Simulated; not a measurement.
# GeSbTe3: energy landscapes, part 2 of 2

The task, for GeSbTe3: relax the cell, break the symmetry and see whether a relaxation comes back and disturb the structure and relax it again.

DFT LDA, scalar-relativistic, plane waves, PAW. The steps go on from the part before.

## (4) The reference: the undisturbed cell on the scan's mesh

Input file input.yaml:

```yaml
crystal:
  lattice:
    - [2.0284055528, 1.1711004919, 9.8809249673]
    - [-2.0284055528, 1.1711004919, 9.8809249673]
    - [0.0, -2.3422009838, 9.8809249673]
  atoms:
    - { symbol: Ge, position: [0.5991162793, 0.5991162793, 0.5991162793] }
    - { symbol: Sb, position: [0.3969148661, 0.3969148661, 0.3969148661] }
    - { symbol: Te, position: [0.9973732623, 0.9973732623, 0.9973732623] }
    - { symbol: Te, position: [0.7918276971, 0.7918276971, 0.7918276971] }
    - { symbol: Te, position: [0.2147688952, 0.2147688952, 0.2147688952] }
basis:
  ecutwfc: 420
kpoints:
  mp_grid: { grid: [12, 12, 12] }
hamiltonian:
  xc: lda
scf:
  occupations: { method: gaussian, width: 0.15 }
output:
  forces: true
  stress: true
  eigenvalues: true
```

Run with:

```
dft run input.yaml --threads 2 --pin off --max-ram 5120MiB --backend cpu --events-out ev --progress --plain --runs-dir out
```

Standard output (excerpt; [...] marks lines left out):

```text
Warning: RAYON_NUM_THREADS=2 ignored (pool sized by the plan → 2); use --threads N
[...]
Pseudopotentials: kind: paw
Pseudopotential: Ge, paw, valence charge 14, recommended cutoff 420 eV (normal), Ge.paw
Pseudopotential: Sb, paw, valence charge 15, recommended cutoff 420 eV (normal), Sb.paw
Pseudopotential: Te, paw, valence charge 16, recommended cutoff 420 eV (normal), Te.paw
Functional definition: SPW92
[...]
Crystal: 5 atoms, lattice volume = 140.831 Å³
Basis set: ecut = 420 eV, 2745 PW (Γ), FFT grids on a1−a3, a2−a3, a3
Bands: 47, of which v1, the nominal top of the filled ones, is band 39 counted from 1 (38 counted from 0)
Symmetry: 6 space group operations
Space group: R3m (ITA 160), of the structure as read, at distance tolerance 5.2e-5 Å
k-points: 189 of 1728 (time reversal used)
[...]
SCF iter   1: F=—  HF=-31033.518164 eV  |F-HF|=—  |Δ(HF+E_count)|=         —  Δρ=5.11e-3  dr2=2.86e-2  ethr=1.77e-3  ⟨swp⟩=9.0  Hψ=37342  notcnv=0
[...]
SCF iter   8: F=-31033.503923 eV  HF=-31033.503923 eV  |F-HF|=6.77e-8  |Δ(HF+E_count)|=   5.00e-8  Δρ=5.46e-6  dr2=7.43e-8  ethr=1.30e-10  ⟨swp⟩=10.5  Hψ=39993  notcnv=0
[...]
SCF converged after 8 iterations
Free energy (F): -31033.503923 eV
[...]
E sigma→0 (E₀):  -31033.491140 eV
Entropy (-TS):   -0.025565 eV (-5.113 meV/atom)
Fermi energy:    9.722273 eV
[...]
--- Forces (eV/Å), atoms counted from 1 ---
  atom   1  Ge     0.00000000    -0.00000000     0.00027848
  atom   2  Sb     0.00000000     0.00000000     0.00093524
  atom   3  Te     0.00000000     0.00000000    -0.00169070
  atom   4  Te     0.00000000    -0.00000000     0.00020288
  atom   5  Te     0.00000000     0.00000000     0.00029489
[...]
--- Stress (GPa, compression-positive) ---
        0.034594       0.000000       0.000000
        0.000000       0.034594       0.000000
        0.000000       0.000000      -0.034784
  P = ⅓ Tr σ = 0.0115 GPa (0.115 kbar)
--- Band table (eV; the first three rows and the last of 189) ---
[...]
```

It took 55 s on 2 threads of Intel Xeon Platinum 8259CL at 2.50GHz (Skylake/Cascade Lake), shared host; peak memory 1.1 GiB.

Reference values: F = -31033.5039 eV; pressure 0.01 GPa; largest force 0.002 eV/Å; gap on the mesh none (metal).

## (5) The disturbance

Cell sheared at random, sigma 0.01, atoms nudged by 0.01 Å. Displacements in the unstrained cell, with the mean shift removed:

```tsv
atom	ux (Å)	uy (Å)	uz (Å)
Ge1	0.008	0.010	0.007
Sb2	0.006	0.004	-0.006
Te3	-0.008	0.004	-0.008
Te4	-0.004	-0.007	0.010
Te5	-0.001	-0.011	-0.004
```

Strain (xx, yy, zz, yz, xz, xy; engineering shear): (-0.0046, -0.0019, 0.0065, -0.0085, 0.0008, 0.0109).

## (6) Single point of the disturbed structure

Input file input.yaml:

```yaml
crystal:
  lattice:
    - [2.0291417334, 1.1380028216, 9.9412314039]
    - [-2.0088440958, 1.1159636998, 9.9396767099]
    - [-0.0089376204, -2.3796889184, 9.9553548442]
  atoms:
    - { symbol: Ge, position: [0.6027401886, 0.5989115183, 0.596410109] }
    - { symbol: Sb, position: [0.3986716195, 0.3957615331, 0.395677912] }
    - { symbol: Te, position: [0.9957417039, 0.999761625, 0.9958516985] }
    - { symbol: Te, position: [0.7901561328, 0.7922053965, 0.7941618274] }
    - { symbol: Te, position: [0.2126913552, 0.2133609271, 0.2178994531] }
basis:
  ecutwfc: 420
kpoints:
  mp_grid: { grid: [12, 12, 12] }
hamiltonian:
  xc: lda
scf:
  occupations: { method: gaussian, width: 0.15 }
output:
  forces: true
  stress: true
  eigenvalues: true
```

Run with:

```
dft run input.yaml --threads 2 --pin off --max-ram 5120MiB --backend cpu --events-out ev --progress --plain --runs-dir out
```

Standard output:

```text
Warning: RAYON_NUM_THREADS=2 ignored (pool sized by the plan → 2); use --threads N
basis.fft_grid_basis auto: the FFT boxes are laid along the combinations [[1, -1, 0], [0, 1, -1], [0, 1, 0]] of the cell's own vectors, 4.038, 4.027 and 10.202 Å long. The dense box has 27×27×72 points. Along the cell's own vectors, as sized, it would have 72×72×72, 7.11 times as many. basis.fft_grid_basis: typed keeps the cell's own vectors: state it where this run's energies or levels are differenced outside the engine with another run's, or held beside a run that keeps those vectors.
Engine: dft, x86_64-unknown-linux-gnu
Pseudopotentials: kind: paw
Pseudopotential: Ge, paw, valence charge 14, recommended cutoff 420 eV (normal), Ge.paw
Pseudopotential: Sb, paw, valence charge 15, recommended cutoff 420 eV (normal), Sb.paw
Pseudopotential: Te, paw, valence charge 16, recommended cutoff 420 eV (normal), Te.paw
Functional definition: SPW92
  exchange = slater_x
  correlation = pw_c
Crystal: 5 atoms, lattice volume = 140.819 Å³
Basis set: ecut = 420 eV, 2761 PW (Γ), FFT grids on a1−a2, a2−a3, a2
Bands: 47, of which v1, the nominal top of the filled ones, is band 39 counted from 1 (38 counted from 0)
Symmetry: 1 space group operations
Space group: P1 (ITA 1), of the structure as read, at distance tolerance 5.2e-5 Å
k-points: 868 of 1728 (time reversal used)
Non-local potential: Ge, projectors of the file, l = 0: 2, l = 1: 2, l = 2: 3, l = 3: 1
Non-local potential: Sb, projectors of the file, l = 0: 2, l = 1: 2, l = 2: 2, l = 3: 2
Non-local potential: Te, projectors of the file, l = 0: 2, l = 1: 2, l = 2: 2, l = 3: 2
PAW form: soft (Blöchl's): semilocal exchange-correlation on the pseudo side does not see the compensation charge
PAW frozen core: Ge, regenerated for the run's functional, and the local potential with it (the file was generated under x = pbe(κ = 0.804, μ = 0.2195149727645171), c = pbe(β = 0.06672455060314922))
PAW frozen core: Sb, regenerated for the run's functional, and the local potential with it (the file was generated under x = pbe(κ = 0.804, μ = 0.2195149727645171), c = pbe(β = 0.06672455060314922))
PAW frozen core: Te, regenerated for the run's functional, and the local potential with it (the file was generated under x = pbe(κ = 0.804, μ = 0.2195149727645171), c = pbe(β = 0.06672455060314922))
PAW one-centre angular grid: Ge, 590 points (default); XC on 64 Gauss nodes
PAW one-centre angular grid: Sb, 590 points (default); XC on 64 Gauss nodes
PAW one-centre angular grid: Te, 590 points (default); XC on 64 Gauss nodes
Initial density: superposition of atomic densities (neutral atoms: chi_scale 0, normalization atom), corrected by the library's trained network
Initial wavefunctions: pseudopotential atomic-orbital guess
Functional: x = slater, c = lda
SCF iter   1: F=—  HF=-31033.511956 eV  |F-HF|=—  |Δ(HF+E_count)|=         —  Δρ=5.11e-3  dr2=2.87e-2  ethr=1.77e-3  ⟨swp⟩=8.9  Hψ=171479  notcnv=0
preconditioner: auto → Kerker (q_TF=auto, 2.467 Å⁻¹)  [metal: Δε(μ)=0.003 eV  Ē_g=8.784 eV  σ=0.150 eV  W_gap=0.01  n_scr=40 (ndim 8)  ℏωp=16.3 eV  f_vac=0.006  D(μ)=2.17/eV (n_scr^D=4)]
SCF iter   2: F=—  HF=-31033.500670 eV  |F-HF|=—  |Δ(HF+E_count)|=   1.13e-2  Δρ=2.99e-3  dr2=1.09e-2  ethr=3.72e-5  ⟨swp⟩=2.0  Hψ=52715  notcnv=0
SCF iter   3: F=—  HF=-31033.498165 eV  |F-HF|=—  |Δ(HF+E_count)|=   2.51e-3  Δρ=6.04e-4  dr2=5.41e-4  ethr=1.42e-5  ⟨swp⟩=2.5  Hψ=71820  notcnv=0
SCF iter   4: F=—  HF=-31033.497740 eV  |F-HF|=—  |Δ(HF+E_count)|=   4.25e-4  Δρ=2.70e-4  dr2=1.71e-4  ethr=7.02e-7  ⟨swp⟩=2.0  Hψ=72618  notcnv=0
SCF iter   5: F=—  HF=-31033.497700 eV  |F-HF|=—  |Δ(HF+E_count)|=   3.94e-5  Δρ=1.35e-4  dr2=2.20e-5  ethr=2.23e-7  ⟨swp⟩=2.0  Hψ=72581  notcnv=0
```

It took 2.3 min on 2 threads of Intel Xeon Platinum 8259CL at 2.50GHz (Skylake/Cascade Lake), shared host.

It was stopped at the time limit.

## (7) The disturbance

Atom 3 moved 0.75 Å. Displacements in the unstrained cell, with the mean shift removed:

```tsv
atom	ux (Å)	uy (Å)	uz (Å)
Ge1	-0.127	-0.079	0.015
Sb2	-0.127	-0.079	0.015
Te3	0.507	0.315	-0.060
Te4	-0.127	-0.079	0.015
Te5	-0.127	-0.079	0.015
```

## (8) The disturbed cell, one point

Input file input.yaml:

```yaml
crystal:
  lattice:
    - [2.0284055528, 1.1711004919, 9.8809249673]
    - [-2.0284055528, 1.1711004919, 9.8809249673]
    - [0.0, -2.3422009838, 9.8809249673]
  atoms:
    - { symbol: Ge, position: [0.5571640256, 0.6196913191, 0.6220138823] }
    - { symbol: Sb, position: [0.3549626124, 0.4174899059, 0.4198124691] }
    - { symbol: Te, position: [1.1651822772, 0.9150731029, 0.9057828505] }
    - { symbol: Te, position: [0.7498754434, 0.8124027369, 0.8147253001] }
    - { symbol: Te, position: [0.1728166415, 0.235343935, 0.2376664982] }
basis:
  ecutwfc: 420
kpoints:
  mp_grid: { grid: [12, 12, 12] }
hamiltonian:
  xc: lda
scf:
  occupations: { method: gaussian, width: 0.15 }
output:
  forces: true
  stress: true
  eigenvalues: true
```

Run with:

```
dft run input.yaml --threads 2 --pin off --max-ram 5120MiB --backend cpu --events-out ev --progress --plain --runs-dir out
```

Standard output:

```text
Warning: RAYON_NUM_THREADS=2 ignored (pool sized by the plan → 2); use --threads N
basis.fft_grid_basis auto: the FFT boxes are laid along the combinations [[1, 0, -1], [0, 1, -1], [0, 0, 1]] of the cell's own vectors, 4.057, 4.057 and 10.155 Å long. The dense box has 30×30×72 points. Along the cell's own vectors, as sized, it would have 72×72×72, 5.76 times as many. basis.fft_grid_basis: typed keeps the cell's own vectors: state it where this run's energies or levels are differenced outside the engine with another run's, or held beside a run that keeps those vectors.
Engine: dft, x86_64-unknown-linux-gnu
Pseudopotentials: kind: paw
Pseudopotential: Ge, paw, valence charge 14, recommended cutoff 420 eV (normal), Ge.paw
Pseudopotential: Sb, paw, valence charge 15, recommended cutoff 420 eV (normal), Sb.paw
Pseudopotential: Te, paw, valence charge 16, recommended cutoff 420 eV (normal), Te.paw
Functional definition: SPW92
  exchange = slater_x
  correlation = pw_c
Crystal: 5 atoms, lattice volume = 140.831 Å³
Basis set: ecut = 420 eV, 2745 PW (Γ), FFT grids on a1−a3, a2−a3, a3
Bands: 47, of which v1, the nominal top of the filled ones, is band 39 counted from 1 (38 counted from 0)
Symmetry: 1 space group operations
Space group: P1 (ITA 1), of the structure as read, at distance tolerance 5.2e-5 Å
k-points: 868 of 1728 (time reversal used)
Non-local potential: Ge, projectors of the file, l = 0: 2, l = 1: 2, l = 2: 3, l = 3: 1
Non-local potential: Sb, projectors of the file, l = 0: 2, l = 1: 2, l = 2: 2, l = 3: 2
Non-local potential: Te, projectors of the file, l = 0: 2, l = 1: 2, l = 2: 2, l = 3: 2
PAW form: soft (Blöchl's): semilocal exchange-correlation on the pseudo side does not see the compensation charge
PAW frozen core: Ge, regenerated for the run's functional, and the local potential with it (the file was generated under x = pbe(κ = 0.804, μ = 0.2195149727645171), c = pbe(β = 0.06672455060314922))
PAW frozen core: Sb, regenerated for the run's functional, and the local potential with it (the file was generated under x = pbe(κ = 0.804, μ = 0.2195149727645171), c = pbe(β = 0.06672455060314922))
PAW frozen core: Te, regenerated for the run's functional, and the local potential with it (the file was generated under x = pbe(κ = 0.804, μ = 0.2195149727645171), c = pbe(β = 0.06672455060314922))
PAW one-centre angular grid: Ge, 590 points (default); XC on 64 Gauss nodes
PAW one-centre angular grid: Sb, 590 points (default); XC on 64 Gauss nodes
PAW one-centre angular grid: Te, 590 points (default); XC on 64 Gauss nodes
Initial density: superposition of atomic densities (neutral atoms: chi_scale 0, normalization atom), corrected by the library's trained network
Initial wavefunctions: pseudopotential atomic-orbital guess
Functional: x = slater, c = lda
SCF iter   1: F=—  HF=-31032.694060 eV  |F-HF|=—  |Δ(HF+E_count)|=         —  Δρ=5.49e-3  dr2=2.62e-2  ethr=1.77e-3  ⟨swp⟩=8.6  Hψ=170921  notcnv=0
preconditioner: auto → Kerker (q_TF=auto, 2.467 Å⁻¹)  [metal: Δε(μ)=0.001 eV  Ē_g=8.935 eV  σ=0.150 eV  W_gap=0.00  n_scr=42 (ndim 8)  ℏωp=16.3 eV  f_vac=0.006  D(μ)=2.42/eV (n_scr^D=4)]
SCF iter   2: F=—  HF=-31032.686654 eV  |F-HF|=—  |Δ(HF+E_count)|=   7.41e-3  Δρ=2.90e-3  dr2=9.08e-3  ethr=3.40e-5  ⟨swp⟩=2.5  Hψ=71330  notcnv=0
SCF iter   3: F=—  HF=-31032.684785 eV  |F-HF|=—  |Δ(HF+E_count)|=   1.87e-3  Δρ=5.73e-4  dr2=9.71e-4  ethr=1.18e-5  ⟨swp⟩=2.2  Hψ=66166  notcnv=0
SCF iter   4: F=—  HF=-31032.684581 eV  |F-HF|=—  |Δ(HF+E_count)|=   2.03e-4  Δρ=2.25e-4  dr2=1.98e-4  ethr=1.26e-6  ⟨swp⟩=2.0  Hψ=45212  notcnv=0
```

It took 2 min on 2 threads of Intel Xeon Platinum 8259CL at 2.50GHz (Skylake/Cascade Lake), shared host.

It was stopped at the time limit.

## (9) What came out

The summary covers parts 1 to 2. Changes of volume or cell count from the first structure of part 1.

| quantity | value |
| --- | --- |
| relaxed cell (conventional) | a = 4.057 Å, b = 4.057 Å, c = 29.643 Å, α = 90.00°, β = 90.00°, γ = 120.00° |
| space group (0.01 Å) | R3m (No. 160) |
| volume | 28.17 Å³/atom |
| formation energy (elements from runs with the same settings, not shown) | -0.07 eV/atom |
| cell sheared at random, sigma 0.01, atoms nudged by 0.01 A | timeout |
| atom 3 moved 0.75 A | timeout |

In words: The relaxed volume is 6.9 % smaller than at the start. Test of stability by relaxation, step 5: this part did not finish, so it gives no result. Symmetry broken, then relaxed, step 7: this part did not finish, so it gives no result. Spin-orbit coupling is left out for Sb, Te.
